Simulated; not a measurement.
## Cd2TeS under changes of volume

One of the cells (31.059 Å³/atom); the others are scaled copies at fixed shape and fractional positions:

```xyz
4
Lattice="4.4422 0.0000 0.0000 -2.2211 3.8471 0.0000 0.0000 0.0000 7.2696" Properties=species:S:1:pos:R:3 pbc="T T T"
Te    0.0000    0.0000    4.5801
Cd    0.0000    0.0000    0.1763
Cd    2.2211    1.2824    3.4425
S     2.2211    1.2824    0.8736
```

The cell comes from a database or a generator and needn't be the stable form of this composition.

```yaml
Program: an electronic-structure code
Functional: PBEsol
Potentials_or_basis: built-in PAW
Cutoff: "420 eV (not typed: the program's choice for these potentials)"
k_mesh: 7 × 7 × 4
Occupations: fermi-dirac, width 0.05 eV
Spin: no spin polarisation
```

```tsv
volume (Å³/atom)	energy over the lowest point (meV/atom)	pressure (GPa)	largest force (eV/Å)
29.195	0.00	0.1	0.056
29.816	1.69	-0.9	0.041
30.437	7.02	-1.8	0.050
31.059	15.60	-2.6	0.081
31.680	27.04	-3.3	0.110
32.301	?	?	?
32.922	57.24	-4.5	0.162
```

Task: What does the run at 32.301 Å³/atom give?

Result: Energy over the lowest point 41.02 meV/atom; pressure -3.9 GPa; largest force 0.137 eV/Å.

Worked out: A Birch-Murnaghan fit of order 3 (a polynomial in V^(-2/3)) to the other rows has its minimum at 29.24 Å³/atom with B0 = V·E''(V) = 49 GPa and B' = 4.7 at fixed shape and positions, which overstates the stiffness. It gives 41.01 meV/atom at 32.301 Å³/atom, against the run's 41.02, and -dE/dV = -3.9 GPa, against -3.9.

Energies are extrapolated to zero smearing.

Caveats: the PAW data sets come from PBE, with cores solved anew for the run's functional, which leaves a small shift of forces and pressure.

Cost: 7 timed runs behind this (PBEsol single point; inputs of 4 atoms) took 9.3 to 18 s of wall time each (median 13 s), on one thread of Intel Xeon at 2.3 GHz. Launch command: `dft run input.yaml --threads 1 --pin off --max-ram 3584MiB --backend cpu --events-out ev --progress --plain --runs-dir out`. The hosts were shared, and the program was a development build.
